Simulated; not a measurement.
# NaCl: response to strain

NaCl is deformed so: equal xy, yz and zx engineering shear strains of +3 %. What stress and forces result, by LAPW, PAW and all-electron datasets made for the crystal?

Program: an electronic-structure code. Level of theory: DFT PBEsol, scalar-relativistic. These are calculated values, not measurements.

### Step 1. The structure to begin with

Symmetry: Pm-3m, No. 221, cubic system. Conventional cell: a = 2.860 Å, b = 2.860 Å, c = 2.860 Å, α = 90.00°, β = 90.00°, γ = 90.00°. Na (site symmetry m-3m) is surrounded by 8 Cl at 2.48 Å. Around Cl (site symmetry m-3m) lie 8 Na at 2.48 Å.

As a file:

```cif
data_structure
_symmetry_space_group_name_H-M 'Pm-3m'
_symmetry_Int_Tables_number 221
_cell_length_a 2.8600
_cell_length_b 2.8600
_cell_length_c 2.8600
_cell_angle_alpha 90.000
_cell_angle_beta 90.000
_cell_angle_gamma 90.000
_cell_volume 23.39
loop_
_atom_site_label
_atom_site_type_symbol
_atom_site_symmetry_multiplicity
_atom_site_Wyckoff_symbol
_atom_site_fract_x
_atom_site_fract_y
_atom_site_fract_z
_atom_site_occupancy
Na1 Na 1 a 0.00000 0.00000 0.00000 1
Cl1 Cl 1 b 0.50000 0.50000 0.50000 1
```

The file gives the conventional cell by its symmetry; the runs use the cell typed in the input.

Atoms are numbered in the order of the input: Na1, Cl2.

### Step 2. After the deformation

Space group Pm-3m before, R-3m after.

### Step 3. LAPW, all electrons

File input.yaml:

```yaml
crystal:
  lattice:
    - [2.86, 0.0429, 0.0429]
    - [0.0429, 2.86, 0.0429]
    - [0.0429, 0.0429, 2.86]
  atoms:
    - { symbol: Na, position: [0.0, 0.0, 0.0] }
    - { symbol: Cl, position: [0.5, 0.5, 0.5] }
kpoints:
  mp_grid: { grid: [8, 8, 8] }
  band_path:
    path:
      - [0.0, 0.0, 0.0]
      - [0.5, 0.5, 0.5]
      - [0.5284899614, 0.4715100386, 0.5]
      - [0.5, -0.4715100386, 0.4715100386]
      - [0.5, 0.0, 0.0]
      - [0.0, 0.0, 0.0]
      - [0.4857550193, -0.4857550193, 0.0]
      - [0.5142449807, 0.0, 0.4857550193]
      - [0.5, 0.0, 0.5]
    npoints: 5
scf:
  occupations: { method: fermi_dirac, width: 0.02 }
hamiltonian:
  xc: pbesol
  pseudopotentials: { kind: all_electron, lapw: { basis_error: 0.00025 } }
output:
  forces: true
  stress: true
  eigenvalues: true
```

On the command line:

```
$ dft run input.yaml --threads 1 --pin off --max-ram 3072MiB --backend cpu --events-out ev --progress --plain --runs-dir out
```

The program printed, shortened:

```text
LAPW: plane waves up to 8.280 Å⁻¹, error target 2.5e-4 eV per atom; small_component_spin mean_spin; Na in spheres of 1.251 Å, 9 of its electrons in bands, Dirac shells []; Cl in spheres of 1.201 Å, 15 of its electrons in bands, Dirac shells []
[...]
Pseudopotentials: kind: all_electron
Pseudopotential: Na, LAPW, valence charge 9, Koelling and Harmon's equation, gaussian nucleus
Pseudopotential: Cl, LAPW, valence charge 15, Koelling and Harmon's equation, gaussian nucleus
Functional definition: PBEsol
[...]
Crystal: 2 atoms, lattice volume = 23.378 Å³
Basis set: ecut = 261.21317727226005 eV, 227 PW (Γ), exchange–correlation at level 2
Bands: 16, of which v1, the nominal top of the filled ones, is band 12 counted from 1 (11 counted from 0)
Symmetry: 12 space group operations
Space group: R-3m (ITA 166), of the structure as read, at distance tolerance 2.9e-5 Å
k-points: 65 of 512
[...]
SCF iter   1: F=—  HF=-16950.562885 eV  |F-HF|=—  |Δ(HF+E_count)|=         —  Δρ=3.52e-2  dr2=4.29e-1  ethr=1.79e-3  ⟨swp⟩=2.0  Hψ=7040  notcnv=0
[...]
the basis was enlarged: its passes take 1.8 MiB over the memory plan, 1 of 1 planned eigensolver slots
[...]
SCF iter   6: F=-16950.286253 eV  HF=-16950.286253 eV  |F-HF|=3.40e-8  |Δ(HF+E_count)|=   1.52e-6  Δρ=1.26e-5  dr2=1.73e-8  ethr=3.53e-9  ⟨swp⟩=3.0  Hψ=3025  notcnv=0
[...]
NSCF: frozen V_eff on 41 k-points
SCF converged after 6 iterations
Free energy (F): -16950.286253 eV
[...]
E sigma→0 (E₀):  -16950.286253 eV
Fermi energy:    12.720286 eV
[...]
--- Forces (eV/Å), atoms counted from 1 ---
  atom   1  Na     0.00000000     0.00000000    -0.00000000
  atom   2  Cl    -0.00000000    -0.00000000     0.00000000
[...]
--- Stress (GPa, compression-positive) ---
       59.863155      -1.715609      -1.715609
       -1.715609      59.863155      -1.715609
       -1.715609      -1.715609      59.863155
  P = ⅓ Tr σ = 59.8632 GPa (598.632 kbar)
--- Band table (eV; the first three rows and the last of 65) ---
  k-point 0: bands = ["-233.9683", "-173.1477", "-173.1477", "-173.1475", "-39.9710", "-12.0055", "-12.0055", "-11.9828", "-6.3323", "9.3109", "9.3109", "9.4890", "17.0377", "17.0377", "17.8457", "27.4106"]
[...]
```

Wall time 4.8 s (1 thread of Intel Xeon 6975P-C (Granite Rapids), shared host); peak memory 0.33 GiB.

Result: pressure 59.86 GPa; gap 4.18 eV.

### Step 4. PAW with frozen cores

File input.yaml:

```yaml
crystal:
  lattice:
    - [2.86, 0.0429, 0.0429]
    - [0.0429, 2.86, 0.0429]
    - [0.0429, 0.0429, 2.86]
  atoms:
    - { symbol: Na, position: [0.0, 0.0, 0.0] }
    - { symbol: Cl, position: [0.5, 0.5, 0.5] }
kpoints:
  mp_grid: { grid: [8, 8, 8] }
scf:
  occupations: { method: fermi_dirac, width: 0.02 }
hamiltonian:
  xc: pbesol
  pseudopotentials: { kind: paw }
output:
  forces: true
  stress: true
  eigenvalues: true
  efg: { contact_densities: true }
```

On the command line:

```
$ dft run input.yaml --threads 1 --pin off --max-ram 3072MiB --backend cpu --events-out ev --progress --plain --runs-dir out
```

The program printed, shortened:

```text
[...]
Pseudopotentials: kind: paw
Pseudopotential: Na, paw, valence charge 9, recommended cutoff 420 eV (normal)
Pseudopotential: Cl, paw, valence charge 7, recommended cutoff 420 eV (normal)
Functional definition: PBEsol
[...]
Crystal: 2 atoms, lattice volume = 23.378 Å³
Basis set: ecut = 420 eV, 461 PW (Γ), exchange–correlation on 40×40×40 points (8 copies of the dense FFT grid, shifted against one another)
Bands: 12, of which v1, the nominal top of the filled ones, is band 8 counted from 1 (7 counted from 0)
Symmetry: 12 space group operations
Space group: R-3m (ITA 166), of the structure as read, at distance tolerance 2.9e-5 Å
k-points: 65 of 512
[...]
SCF iter   1: F=—  HF=-2538.077347 eV  |F-HF|=—  |Δ(HF+E_count)|=         —  Δρ=5.72e-3  dr2=5.76e-3  ethr=1.77e-3  ⟨swp⟩=7.0  Hψ=4990  notcnv=0
[...]
Fermi energy:    12.348498 eV
[...]
--- Forces (eV/Å), atoms counted from 1 ---
  atom   1  Na     0.00000000     0.00000000     0.00000000
  atom   2  Cl     0.00000000     0.00000000    -0.00000000
[...]
--- Stress (GPa, compression-positive) ---
       59.842530      -1.712527      -1.712527
       -1.712527      59.842530      -1.712527
       -1.712527      -1.712527      59.842530
  P = ⅓ Tr σ = 59.8425 GPa (598.425 kbar)
--- PAW observables at the nuclei: V_zz in 10²¹ V/m², potentials from the cell's mean, atoms counted from 1 ---
  atom   1  Na V_zz =    +0.486011   η = 0.0000   by run symmetry: allowed
            electrostatic potential = -982.860065 V   contact ρ = 5877.476447 e/Å³
  atom   2  Cl V_zz =    +0.093926   η = 0.0000   by run symmetry: allowed
            electrostatic potential = -1780.694971 V   contact ρ = 24015.253277 e/Å³
--- Band table (eV; the first three rows and the last of 65) ---
  k-point 0: bands = ["-40.3029", "-12.3331", "-12.3331", "-12.3105", "-6.7019", "8.9404", "8.9404", "9.1182", "16.6641", "16.6641", "17.4765", "27.0356"]
[...]
```

Run time: 1.3 s. Hardware: 1 thread of Intel Xeon 6975P-C (Granite Rapids), shared host; peak memory 0.34 GiB.

In short: pressure 59.84 GPa; gap on the k mesh 4.18 eV; Vzz Na1 0.49 (η = 0.00), Cl2 0.09 (η = 0.00) (10²¹ V/m²).

### Step 5. Datasets made for this crystal

input.yaml: that of step 4 with these lines changed.

```diff
@@ -14,3 +14,3 @@
   xc: pbesol
-  pseudopotentials: { kind: paw }
+  pseudopotentials: { kind: all_electron, datasets: crystal }
 output:
```

On the command line:

```
$ dft run input.yaml --threads 1 --pin off --max-ram 3072MiB --backend cpu --events-out ev --progress --plain --runs-dir out
```

The program printed, shortened:

```text
[...]
Pseudopotentials: kind: all_electron
Pseudopotential: Na, paw, valence charge 9, recommended cutoff 300 eV (normal), Koelling and Harmon's equation, gaussian nucleus
Pseudopotential: Cl, paw, valence charge 7, recommended cutoff 300 eV (normal), Koelling and Harmon's equation, gaussian nucleus
Functional definition: PBEsol
[...]
Crystal: 2 atoms, lattice volume = 23.378 Å³
Basis set: ecut = 300 eV, 263 PW (Γ), exchange–correlation on 36×36×36 points (8 copies of the dense FFT grid, shifted against one another)
Bands: 12, of which v1, the nominal top of the filled ones, is band 8 counted from 1 (7 counted from 0)
Symmetry: 12 space group operations
Space group: R-3m (ITA 166), of the structure as read, at distance tolerance 2.9e-5 Å
k-points: 65 of 512
[...]
--- Forces (eV/Å), atoms counted from 1 ---
  atom   1  Na    -0.00000000     0.00000000     0.00000000
  atom   2  Cl    -0.00000000    -0.00000000     0.00000000
[...]
--- Stress (GPa, compression-positive) ---
       59.864302      -1.715889      -1.715889
       -1.715889      59.864302      -1.715889
       -1.715889      -1.715889      59.864302
  P = ⅓ Tr σ = 59.8643 GPa (598.643 kbar)
--- PAW observables at the nuclei: V_zz in 10²¹ V/m², potentials from the cell's mean, atoms counted from 1 ---
  atom   1  Na V_zz =    +0.507461   η = 0.0000   by run symmetry: allowed
            electrostatic potential = -981.777803 V   contact ρ = 5880.261942 e/Å³
  atom   2  Cl V_zz =    +0.086739   η = 0.0000   by run symmetry: allowed
            electrostatic potential = -1779.008014 V   contact ρ = 24039.912656 e/Å³
--- Band table (eV; the first three rows and the last of 65) ---
  k-point 0: bands = ["-39.9704", "-12.0049", "-12.0049", "-11.9821", "-6.3323", "9.3109", "9.3109", "9.4889", "17.0377", "17.0377"]
[...]
```

Wall time 4 s (1 thread of Intel Xeon 6975P-C (Granite Rapids), shared host); peak memory 0.43 GiB.

Result: pressure 59.86 GPa; gap on the k mesh 4.18 eV; Vzz Na1 0.51 (η = 0.00), Cl2 0.09 (η = 0.00) (10²¹ V/m²).

### Step 6. Stress and forces compared

Stress (GPa, compression positive):

```
          method     xx     yy     zz     yz     xz     xy
            LAPW  59.86  59.86  59.86  -1.72  -1.72  -1.72
             PAW  59.84  59.84  59.84  -1.71  -1.71  -1.71
crystal datasets  59.86  59.86  59.86  -1.72  -1.72  -1.72
```

| method | pressure (GPa) | gap on the k mesh (eV) | Vzz Na1 (10²¹ V/m²) | Vzz Cl2 (10²¹ V/m²) | SCF cycles, all passes |
| --- | --- | --- | --- | --- | --- |
| LAPW | 59.86 | 4.18 | – | – | 6 |
| PAW | 59.84 | 4.18 | 0.49 | 0.09 | 7 |
| crystal datasets | 59.86 | 4.18 | 0.51 | 0.09 | 9 |

### Step 7. What came out

```
                                 quantity                                              value
                                 pressure  LAPW 59.86, PAW 59.84, crystal datasets 59.86 GPa
largest shear or deviatoric stress (LAPW)                                           1.72 GPa
```

What this shows: The largest part of the stress beyond the pressure is 1.72 GPa in size; the atoms are carried along and not relaxed. No run of the undeformed cell stands beside it, so the pressure holds what the given cell had before the change. PAW: stress within 0.02 GPa of LAPW. Crystal datasets: stress within 0.01 GPa of LAPW.
